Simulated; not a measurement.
# SnSe: further runs on the relaxed cell

This session takes SnSe and sets out to relax it again with other functionals.

Method: DFT PBE, scalar-relativistic, plane waves, PAW.

1 further run of the same task is left out (set aside as unsound or not needed).

## (1) The starting structure

Symmetry: Fm-3m, No. 225, cubic system. The conventional cell has a = 6.062 Å, b = 6.062 Å, c = 6.062 Å, α = 90.00°, β = 90.00°, γ = 90.00°. Sn (site symmetry m-3m) is surrounded by 6 Se at 3.03 Å. Around Se (site symmetry m-3m) lie 6 Sn at 3.03 Å.

As a file:

```cif
data_structure
_symmetry_space_group_name_H-M 'Fm-3m'
_symmetry_Int_Tables_number 225
_cell_length_a 6.0616
_cell_length_b 6.0616
_cell_length_c 6.0616
_cell_angle_alpha 90.000
_cell_angle_beta 90.000
_cell_angle_gamma 90.000
_cell_volume 222.72
loop_
_atom_site_label
_atom_site_type_symbol
_atom_site_symmetry_multiplicity
_atom_site_Wyckoff_symbol
_atom_site_fract_x
_atom_site_fract_y
_atom_site_fract_z
_atom_site_occupancy
Sn1 Sn 4 a 0.00000 0.00000 0.00000 1
Se1 Se 4 b 0.50000 0.00000 0.00000 1
```

It is the result of an earlier relaxation at this level (volume 27.84 Å³/atom; gap on the mesh: 0.49 eV).

## (2) The cell under PBEsol

Input file input.yaml:

```yaml
crystal:
  lattice:
    - [0.0, 3.0308108074, 3.0308108074]
    - [3.0308108074, 0.0, 3.0308108074]
    - [3.0308108074, 3.0308108074, 0.0]
  atoms:
    - { symbol: Sn, position: [0.0, 0.0, 0.0] }
    - { symbol: Se, position: [0.5, 0.5, 0.5] }
basis:
  ecutwfc: 420
kpoints:
  mp_grid: { grid: [10, 10, 10] }
hamiltonian:
  xc: pbesol
scf:
  occupations: { method: gaussian, width: 0.02 }
output:
  forces: true
  stress: true
  eigenvalues: true
relax:
  adjacent_minimum: "off"
  f_tol: 0.005
  max_steps: 50
  cell: { stress_tol: 0.05 }
```

Launch:

```
dft run input.yaml --threads 1 --pin off --max-ram 2560MiB --backend cpu --events-out ev --progress --plain --runs-dir out
```

Log:

```text
Warning: RAYON_NUM_THREADS=1 ignored (pool sized by the plan → 1); use --threads N
Engine: dft, x86_64-unknown-linux-gnu
Pseudopotentials: kind: paw
Pseudopotential: Sn, paw, valence charge 14, recommended cutoff 420 eV (normal), Sn.paw
Pseudopotential: Se, paw, valence charge 16, recommended cutoff 420 eV (normal), Se.paw
Functional definition: PBEsol
  exchange = pbesol_x
  correlation = pbesol_c
Crystal: 2 atoms, lattice volume = 55.681 Å³
Basis set: ecut = 420 eV, 1067 PW (Γ), exchange–correlation on 60×60×60 points (8 copies of the dense FFT grid, shifted against one another)
Bands: 19, of which v1, the nominal top of the filled ones, is band 15 counted from 1 (14 counted from 0)
Symmetry: 48 space group operations
Space group: Fm-3m (ITA 225), of the structure as read, at distance tolerance 3.8e-5 Å
k-points: 47 of 1000
Non-local potential: Sn, projectors of the file, l = 0: 2, l = 1: 2, l = 2: 2, l = 3: 2
Non-local potential: Se, projectors of the file, l = 0: 2, l = 1: 2, l = 2: 3, l = 3: 1
PAW form: soft (Blöchl's): semilocal exchange-correlation on the pseudo side does not see the compensation charge
PAW frozen core: Sn, regenerated for the run's functional, and the local potential with it (the file was generated under x = pbe(κ = 0.804, μ = 0.2195149727645171), c = pbe(β = 0.06672455060314922))
PAW frozen core: Se, regenerated for the run's functional, and the local potential with it (the file was generated under x = pbe(κ = 0.804, μ = 0.2195149727645171), c = pbe(β = 0.06672455060314922))
PAW one-centre angular grid: Sn, 590 points (default); XC on 64 Gauss nodes
PAW one-centre angular grid: Se, 590 points (default); XC on 64 Gauss nodes
Initial density: superposition of atomic densities (neutral atoms: chi_scale 0, normalization atom), corrected by the library's trained network
Initial wavefunctions: pseudopotential atomic-orbital guess
Functional: x = pbesol(κ = 0.804, μ = 0.12345679012345678), c = pbesol(β = 0.046)
SCF iter   1: F=—  HF=-11374.830595 eV  |F-HF|=—  |Δ(HF+E_count)|=         —  Δρ=2.53e-3  dr2=5.27e-3  ethr=1.77e-3  ⟨swp⟩=6.2  Hψ=4407  notcnv=0
preconditioner: auto → none  [insulator: Δε(μ)=0.512 eV  Ē_g=17.210 eV  σ=0.020 eV  W_gap=1.00  n_scr=14 (ndim 8)  ℏωp=22.3 eV  f_vac=0.017  D(μ)=0.00/eV (n_scr^D=0)  ε∞_Penn≈2.7]
SCF iter   2: F=—  HF=-11374.827546 eV  |F-HF|=—  |Δ(HF+E_count)|=   3.05e-3  Δρ=1.03e-3  dr2=6.30e-4  ethr=1.76e-5  ⟨swp⟩=2.1  Hψ=1698  notcnv=0
SCF iter   3: F=—  HF=-11374.827352 eV  |F-HF|=—  |Δ(HF+E_count)|=   1.94e-4  Δρ=3.12e-4  dr2=4.87e-5  ethr=2.10e-6  ⟨swp⟩=2.1  Hψ=1561  notcnv=0
SCF iter   4: F=—  HF=-11374.827354 eV  |F-HF|=—  |Δ(HF+E_count)|=   1.74e-6  Δρ=1.30e-4  dr2=5.34e-6  ethr=1.62e-7  ⟨swp⟩=2.0  Hψ=1590  notcnv=0
SCF iter   5: F=—  HF=-11374.827357 eV  |F-HF|=—  |Δ(HF+E_count)|=   3.69e-6  Δρ=3.15e-5  dr2=3.18e-7  ethr=1.78e-8  ⟨swp⟩=2.0  Hψ=1588  notcnv=0
SCF iter   6: F=-11374.827357 eV  HF=-11374.827357 eV  |F-HF|=7.89e-8  |Δ(HF+E_count)|=   2.13e-7  Δρ=6.12e-6  dr2=1.88e-8  ethr=3.33e-10  ⟨swp⟩=5.4  Hψ=4104  notcnv=0
SCF 1 converged in 6 iterations: F = -11374.827357 eV  dr2 = 1.88e-8
relax step   1: F+E_penalty+E_count = -11374.82735699 eV  Δ(F+E_penalty+E_count) = +0.000e0 eV  max|allowed force component| = 4.207e-30 eV/Å  Δτ_max = 0.0000 Å  P = -2.769 GPa  Ω = 55.681 Å³  (6 SCF iters, dr2 threshold 1.00e-7 eV, accepted)
Crystal: 2 atoms, lattice volume = 51.468 Å³
Basis set: ecut = 420 eV, 965 PW (Γ), exchange–correlation on 60×60×60 points (8 copies of the dense FFT grid, shifted against one another)
Initial density: handed on by an earlier stage of this run
Initial wavefunctions: those handed on with the density
iter 1 solved again at ethr=3.20e-5 eV; its pass at ethr=3.10e-3 eV (dr2=9.61e-3 eV) is discarded
SCF iter   1: F=—  HF=-11374.853590 eV  |F-HF|=—  |Δ(HF+E_count)|=         —  Δρ=2.90e-3  dr2=9.23e-3  ethr=3.20e-5  ⟨swp⟩=1.7  Hψ=5346  notcnv=0
preconditioner: auto → none  [insulator: Δε(μ)=0.412 eV  Ē_g=17.550 eV  σ=0.020 eV  W_gap=1.00  n_scr=14 (ndim 8)  ℏωp=23.1 eV  f_vac=0.003  D(μ)=0.00/eV (n_scr^D=0)  ε∞_Penn≈2.7]
SCF iter   2: F=—  HF=-11374.851170 eV  |F-HF|=—  |Δ(HF+E_count)|=   2.42e-3  Δρ=1.34e-3  dr2=1.83e-3  ethr=3.08e-5  ⟨swp⟩=2.1  Hψ=1122  notcnv=0
SCF iter   3: F=—  HF=-11374.850686 eV  |F-HF|=—  |Δ(HF+E_count)|=   4.84e-4  Δρ=1.48e-4  dr2=7.72e-6  ethr=6.11e-6  ⟨swp⟩=2.0  Hψ=1250  notcnv=0
SCF iter   4: F=—  HF=-11374.850689 eV  |F-HF|=—  |Δ(HF+E_count)|=   3.21e-6  Δρ=4.69e-5  dr2=4.61e-7  ethr=2.57e-8  ⟨swp⟩=2.0  Hψ=1589  notcnv=0
iter 5 did not close the SCF: its close was put off for the readings that it lacked (scf_convergence_deferred on its scf_iter line)
SCF iter   5: F=-11374.850690 eV  HF=-11374.850690 eV  |F-HF|=5.51e-9  |Δ(HF+E_count)|=   4.33e-7  Δρ=9.50e-6  dr2=3.46e-8  ethr=1.54e-9  ⟨swp⟩=2.0  Hψ=1598  notcnv=0
SCF iter   6: F=-11374.850690 eV  HF=-11374.850690 eV  |F-HF|=2.96e-10  |Δ(HF+E_count)|=   1.26e-8  Δρ=1.60e-6  dr2=7.15e-10  ethr=1.15e-10  ⟨swp⟩=2.0  Hψ=2933  notcnv=0
SCF 2 converged in 6 iterations: F = -11374.850690 eV  dr2 = 7.15e-10
relax step   2: F+E_penalty+E_count = -11374.85068980 eV  Δ(F+E_penalty+E_count) = -2.333e-2 eV  max|allowed force component| = 9.532e-31 eV/Å  Δτ_max = 0.0000 Å  P = +1.334 GPa  Ω = 51.468 Å³  energy of the carried Pulay correction = +6.729e-4 eV  (6 SCF iters, dr2 threshold 2.00e-7 eV, accepted)
Crystal: 2 atoms, lattice volume = 52.766 Å³
iter 1 solved again at ethr=4.02e-6 eV; its pass at ethr=3.10e-3 eV (dr2=1.21e-3 eV) is discarded
SCF iter   1: F=—  HF=-11374.855569 eV  |F-HF|=—  |Δ(HF+E_count)|=         —  Δρ=9.47e-4  dr2=1.01e-3  ethr=4.02e-6  ⟨swp⟩=2.0  Hψ=5751  notcnv=0
preconditioner: auto → none  [insulator: Δε(μ)=0.488 eV  Ē_g=17.405 eV  σ=0.020 eV  W_gap=1.00  n_scr=14 (ndim 8)  ℏωp=22.9 eV  f_vac=0.010  D(μ)=0.00/eV (n_scr^D=0)  ε∞_Penn≈2.7]
SCF iter   2: F=—  HF=-11374.855300 eV  |F-HF|=—  |Δ(HF+E_count)|=   2.69e-4  Δρ=4.07e-4  dr2=1.27e-4  ethr=3.37e-6  ⟨swp⟩=2.0  Hψ=1301  notcnv=0
SCF iter   3: F=—  HF=-11374.855268 eV  |F-HF|=—  |Δ(HF+E_count)|=   3.25e-5  Δρ=1.66e-4  dr2=1.63e-5  ethr=4.25e-7  ⟨swp⟩=2.1  Hψ=1200  notcnv=0
SCF iter   4: F=—  HF=-11374.855268 eV  |F-HF|=—  |Δ(HF+E_count)|=   1.85e-7  Δρ=3.91e-5  dr2=8.62e-7  ethr=5.43e-8  ⟨swp⟩=2.0  Hψ=1349  notcnv=0
SCF iter   5: F=-11374.855268 eV  HF=-11374.855268 eV  |F-HF|=4.80e-9  |Δ(HF+E_count)|=   1.34e-7  Δρ=8.92e-6  dr2=1.93e-8  ethr=6.67e-10  ⟨swp⟩=5.9  Hψ=4182  notcnv=0
SCF 3 converged in 5 iterations: F = -11374.855268 eV  dr2 = 1.93e-8
relax step   3: F+E_penalty+E_count = -11374.85526756 eV  Δ(F+E_penalty+E_count) = -4.578e-3 eV  max|allowed force component| = 6.574e-31 eV/Å  Δτ_max = 0.0000 Å  P = -0.119 GPa  Ω = 52.766 Å³  energy of the carried Pulay correction = +4.579e-4 eV  (5 SCF iters, dr2 threshold 2.00e-7 eV, accepted)
Crystal: 2 atoms, lattice volume = 52.657 Å³
iter 1 solved again at ethr=3.97e-8 eV; its pass at ethr=3.10e-3 eV (dr2=1.19e-5 eV) is discarded
SCF iter   1: F=—  HF=-11374.855330 eV  |F-HF|=—  |Δ(HF+E_count)|=         —  Δρ=7.63e-5  dr2=6.74e-6  ethr=3.97e-8  ⟨swp⟩=2.0  Hψ=4994  notcnv=0
preconditioner: auto → none  [insulator: Δε(μ)=0.476 eV  Ē_g=17.427 eV  σ=0.020 eV  W_gap=1.00  n_scr=14 (ndim 8)  ℏωp=22.9 eV  f_vac=0.009  D(μ)=0.00/eV (n_scr^D=0)  ε∞_Penn≈2.7]
SCF iter   2: F=—  HF=-11374.855328 eV  |F-HF|=—  |Δ(HF+E_count)|=   1.99e-6  Δρ=3.51e-5  dr2=1.33e-6  ethr=2.25e-8  ⟨swp⟩=1.4  Hψ=917  notcnv=0
iter 3 did not close the SCF: its close was put off for the readings that it lacked (scf_convergence_deferred on its scf_iter line)
SCF iter   3: F=-11374.855327 eV  HF=-11374.855327 eV  |F-HF|=7.84e-10  |Δ(HF+E_count)|=   3.76e-7  Δρ=3.52e-6  dr2=3.37e-9  ethr=4.44e-9  ⟨swp⟩=2.0  Hψ=1060  notcnv=0
iter 4 did not close the SCF: its close was put off for the readings that it lacked (scf_convergence_deferred on its scf_iter line)
SCF iter   4: F=-11374.855327 eV  HF=-11374.855327 eV  |F-HF|=6.18e-11  |Δ(HF+E_count)|=   4.07e-9  Δρ=1.12e-6  dr2=2.76e-10  ethr=1.12e-11  ⟨swp⟩=2.0  Hψ=1598  notcnv=0
iter 5 did not close the SCF: its close was put off for the readings that it lacked (scf_convergence_deferred on its scf_iter line)
SCF iter   5: F=-11374.855327 eV  HF=-11374.855327 eV  |F-HF|=5.46e-12  |Δ(HF+E_count)|=  1.98e-10  Δρ=2.64e-7  dr2=2.56e-11  ethr=1.00e-12  ⟨swp⟩=2.0  Hψ=1598  notcnv=0
SCF iter   6: F=-11374.855327 eV  HF=-11374.855327 eV  |F-HF|=3.64e-12  |Δ(HF+E_count)|=  1.09e-11  Δρ=5.22e-8  dr2=8.82e-13  ethr=1.00e-12  ⟨swp⟩=1.6  Hψ=2038  notcnv=0
SCF 4 converged in 6 iterations: F = -11374.855327 eV  dr2 = 8.82e-13
relax step   4: F+E_penalty+E_count = -11374.85532746 eV  Δ(F+E_penalty+E_count) = -5.989e-5 eV  max|allowed force component| = 1.471e-30 eV/Å  Δτ_max = 0.0000 Å  P = -0.004 GPa  Ω = 52.657 Å³  energy of the carried Pulay correction = +4.757e-4 eV  (6 SCF iters, dr2 threshold 3.56e-8 eV, accepted)
Initial wavefunctions: pseudopotential atomic-orbital guess (no wavefunctions were taken with the density)
iter 1 solved again at ethr=6.22e-8 eV; its pass at ethr=3.10e-3 eV (dr2=1.87e-5 eV) is discarded
SCF iter   1: F=—  HF=-11374.854865 eV  |F-HF|=—  |Δ(HF+E_count)|=         —  Δρ=4.57e-5  dr2=1.60e-7  ethr=6.22e-8  ⟨swp⟩=3.1  Hψ=6964  notcnv=0
preconditioner: auto → none  [insulator: Δε(μ)=0.477 eV  Ē_g=17.426 eV  σ=0.020 eV  W_gap=1.00  n_scr=14 (ndim 8)  ℏωp=22.9 eV  f_vac=0.009  D(μ)=0.00/eV (n_scr^D=0)  ε∞_Penn≈2.7]
SCF iter   2: F=—  HF=-11374.854864 eV  |F-HF|=—  |Δ(HF+E_count)|=   1.09e-6  Δρ=2.21e-5  dr2=4.54e-8  ethr=5.33e-10  ⟨swp⟩=2.0  Hψ=1598  notcnv=0
SCF iter   3: F=—  HF=-11374.854864 eV  |F-HF|=—  |Δ(HF+E_count)|=   7.47e-8  Δρ=5.94e-6  dr2=2.72e-9  ethr=1.51e-10  ⟨swp⟩=2.0  Hψ=1099  notcnv=0
SCF iter   4: F=—  HF=-11374.854864 eV  |F-HF|=—  |Δ(HF+E_count)|=   7.47e-9  Δρ=6.66e-7  dr2=8.89e-11  ethr=9.07e-12  ⟨swp⟩=2.5  Hψ=1525  notcnv=0
iter 5 did not close the SCF: its close was put off for the readings that it lacked (scf_convergence_deferred on its scf_iter line)
SCF iter   5: F=-11374.854864 eV  HF=-11374.854864 eV  |F-HF|=3.64e-12  |Δ(HF+E_count)|=  4.91e-11  Δρ=2.47e-8  dr2=3.30e-13  ethr=1.00e-12  ⟨swp⟩=1.0  Hψ=898  notcnv=0
SCF iter   6: F=-11374.854864 eV  HF=-11374.854864 eV  |F-HF|=5.46e-12  |Δ(HF+E_count)|=  3.64e-12  Δρ=1.02e-8  dr2=3.01e-14  ethr=1.00e-12  ⟨swp⟩=4.0  Hψ=3528  notcnv=0
SCF 5 converged in 6 iterations: F = -11374.854864 eV  dr2 = 3.01e-14
relax step   5: F+E_penalty+E_count = -11374.85486412 eV  Δ(F+E_penalty+E_count) = +4.633e-4 eV  max|allowed force component| = 9.532e-31 eV/Å  Δτ_max = 0.0000 Å  P = -0.006 GPa  Ω = 52.657 Å³  stress off target by 6.31e-3 GPa  SCF on the basis re-selected at this cell (its energy is not comparable with the rows above)  (6 SCF iters)
basis re-selected at this cell: Δ(F+E_penalty+E_count) = +4.633e-4 eV, ΔP = -0.002 GPa vs the last step (what re-selecting the basis moved, of the pressure what is left beyond the Pulay correction that the steps carried, after the strain that the cell walked since its last selection, with what the two solves' SCF thresholds leave and, on support functions, any second-order correction that the steps lacked; it is no measure of the basis error at this ecutwfc). This SCF's stress stands 6.31e-3 GPa from its target on what of the cell is left free (relax.cell.stress_tol is 5.00e-2 GPa) and its largest allowed force component is 9.53e-31 eV/Å (relax.f_tol is 5.00e-3 eV/Å): within both
SCF converged after 6 iterations
Free energy (F): -11374.854864 eV
Harris-Foulkes:  -11374.854864 eV  (|F-HF|=5.46e-12)
Internal energy: -11374.854864 eV  (E = F + TS)
E sigma→0 (E₀):  -11374.854864 eV
Fermi energy:    9.653577 eV
--- Per-component energies (eV) ---
  E_band       = -466.898482
  E_kinetic    = 304.202984
  E_local      = -3270.085729  (includes V_loc(G=0)·N_el)
  E_nonlocal   = -623.591145
  E_hartree    = 1724.837445
  E_xc         = -483.666979
  E_vxc        = -196.012604  (∫ρ·V_xc dr)
  E_paw        = -5929.342853  (= ΣΔE_a)
  E_vpaw       = -131.086226  (= ΣTr[D̂ρ^β])
  E_aug_tail   = -0.000655  (compensation charges beyond the density's cutoff)
  E_ewald      = -3098.501221
  E_core_change = 1.293290  (= ΣΔE_core)
  E_smearing   = -0.000000  (= −TS)
  E_closure    = 0.000000  (closes the sum)
  Σ components = -11374.854864   (vs F -11374.854864, Δ=0.00e0)
--- Forces (eV/Å), atoms counted from 1 ---
  atom   1  Sn    -0.00000000    -0.00000000    -0.00000000
  atom   2  Se     0.00000000    -0.00000000    -0.00000000
  max |Σ_I F_I| component: 1.51e-30 eV/Å
--- Stress (GPa, compression-positive) ---
       -0.006307      -0.000000      -0.000000
       -0.000000      -0.006307       0.000000
       -0.000000       0.000000      -0.006307
  P = ⅓ Tr σ = -0.0063 GPa (-0.063 kbar)
--- Band table (eV; the first three rows and the last of 47) ---
  k-point 0: bands = ["-38.3601", "-38.3601", "-38.3582", "-38.3582", "-38.3582", "-12.0560", "-12.0560", "-12.0549", "-12.0549", "-12.0549", "-4.6714", "4.4555", "7.1696", "7.1696", "7.1696", "13.8705", "13.8705", "13.8705", "15.2193"]
  k-point 1: bands = ["-38.3601", "-38.3601", "-38.3582", "-38.3582", "-38.3582", "-12.0568", "-12.0568", "-12.0547", "-12.0536", "-12.0536", "-4.5958", "4.0077", "7.1817", "7.1817", "7.5286", "13.2075", "13.3221", "13.3221", "15.2024"]
  k-point 2: bands = ["-38.3601", "-38.3601", "-38.3582", "-38.3581", "-38.3581", "-12.0593", "-12.0593", "-12.0540", "-12.0499", "-12.0499", "-4.3821", "3.0991", "7.2231", "7.2231", "8.1755", "12.1226", "12.3494", "12.3494", "15.2927"]
  k-point 46: bands = ["-38.3601", "-38.3600", "-38.3582", "-38.3581", "-38.3580", "-12.0817", "-12.0541", "-12.0532", "-12.0443", "-12.0341", "-3.3126", "2.4786", "4.2358", "4.8069", "8.1978", "11.4617", "13.7094", "14.6847", "16.0537"]
--- Relaxed structure (4 steps of the walk, 4 accepted, 1 SCFs on fresh bases) ---
  F+E_penalty+E_count = -11374.85486412 eV   max|allowed force component| = 9.532e-31 eV/Å   (the final SCF, on the basis selected at the relaxed cell)
  cell:  # Å, volume = 52.6568 Å³
    - [2.0381488131582366e-34, 2.9749163103222123, 2.9749163103222123]
    - [2.9749163103222123, 1.1337202773192687e-33, 2.9749163103222123]
    - [2.9749163103222123, 2.9749163103222123, -4.9679877320732e-34]
  atoms:
    - { symbol: Sn, position: [6.354504014849497e-34, -5.930870413859534e-34, -3.389068807919776e-34] }
    - { symbol: Se, position: [0.5, 0.5, 0.5] }
```

Wall time 13 s (1 thread of Intel Xeon Platinum 8175M at 2.50GHz (Skylake/Cascade Lake), shared host); peak memory 0.44 GiB.

Relaxation path:

| step | energy from step 1 (eV/cell) | largest force component (eV/Å) | pressure (GPa) | volume (Å³) |
| --- | --- | --- | --- | --- |
| 1 | 0.0000 | 0.0000 | -2.77 | 55.68 |
| 2 | -0.0233 | 0.0000 | 1.33 | 51.47 |
| 3 | -0.0279 | 0.0000 | -0.12 | 52.77 |
| 4 | -0.0280 | 0.0000 | 0.00 | 52.66 |
| 5 | -0.0275 | 0.0000 | -0.01 | 52.66 |

Step 1 is the start. Step 5 repeats the geometry before it on a plane-wave basis chosen anew for that cell, so its energy need not be comparable with the rows above.

Lengths and angles in the start's conventional setting:

|  | before | after | change |
| --- | --- | --- | --- |
| a (Å) | 6.062 | 5.950 | -1.8 % |
| b (Å) | 6.062 | 5.950 | -1.8 % |
| c (Å) | 6.062 | 5.950 | -1.8 % |
| volume (Å³/atom) | 27.84 | 26.33 | -5.4 % |
| shortest distance (Å) | 3.031 | 2.975 | -1.8 % |
| space group (0.01 Å) | Fm-3m | Fm-3m | same |

Forces and stress were held to the start's 48 operations: a distortion of lower symmetry was not tested.

(Part 1 of 4 ends here.)
